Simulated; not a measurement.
**Sb³⁺ in [Kr] 4d10 5s2: an all-electron calculation**

What are the levels of the antimony ion Sb3+, how large are its shells, and how does its energy divide?

The numbers are computed with a radial shooting solver on a logarithmic mesh, Libxc functionals (scalar-relativistic Kohn-Sham, BP86, spin-unpolarised, spherical densities, point nucleus), except any that are marked as measured or tabulated.

### Step 1. The system

- element: antimony (Z = 51)
- charge: +3
- electrons: 48
- configuration: [Kr] 4d10 5s2

The outer shells:

Sb³⁺
```
[Kr] core
4d [↑↓][↑↓][↑↓][↑↓][↑↓]
5s [↑↓]
```

### Step 2. Self-consistent calculation

Settings of this run:

```text
Z 51
configuration [Kr] 4d10 5s2 5p0 6s0 4f0 5d0
relativity scalar-relativistic
functional b88,p86
spin unpolarised
nucleus point
c 137.035999084
```

**Question.** What will this run give?

**Answer**, as computed:

```
                        quantity                value
                    total energy  -6480.79900 hartree
exchange-correlation share of it               2.63 %
                            −T/E               1.0459
          highest occupied level       5s, -39.133 eV
    most extended occupied level  5s, <r> = 2.01 bohr
 radius at density 0.001 e/bohr³            3.43 bohr
    maxima of the radial density                    4
         ionisation energy, NIST      43.80 (exp.) eV
```

What this shows: The radial density shows 4 maxima for 5 occupied principal shells; where shells overlap, one shows as a shoulder or not at all. Relativity lifts −T/E to 1.046. Minus the highest eigenvalue, 39.133 eV, is 89 % of the tabulated ionisation energy (43.80 eV); the potential of a semilocal functional falls off too fast, so its top eigenvalue is too shallow. 

**Sources of the measured values.**

NIST reports: ionisation energy of Sb³⁺ 43.804 ± 0.025 eV.

The run behind this took 0.17 s of wall time on one thread (processor not recorded).
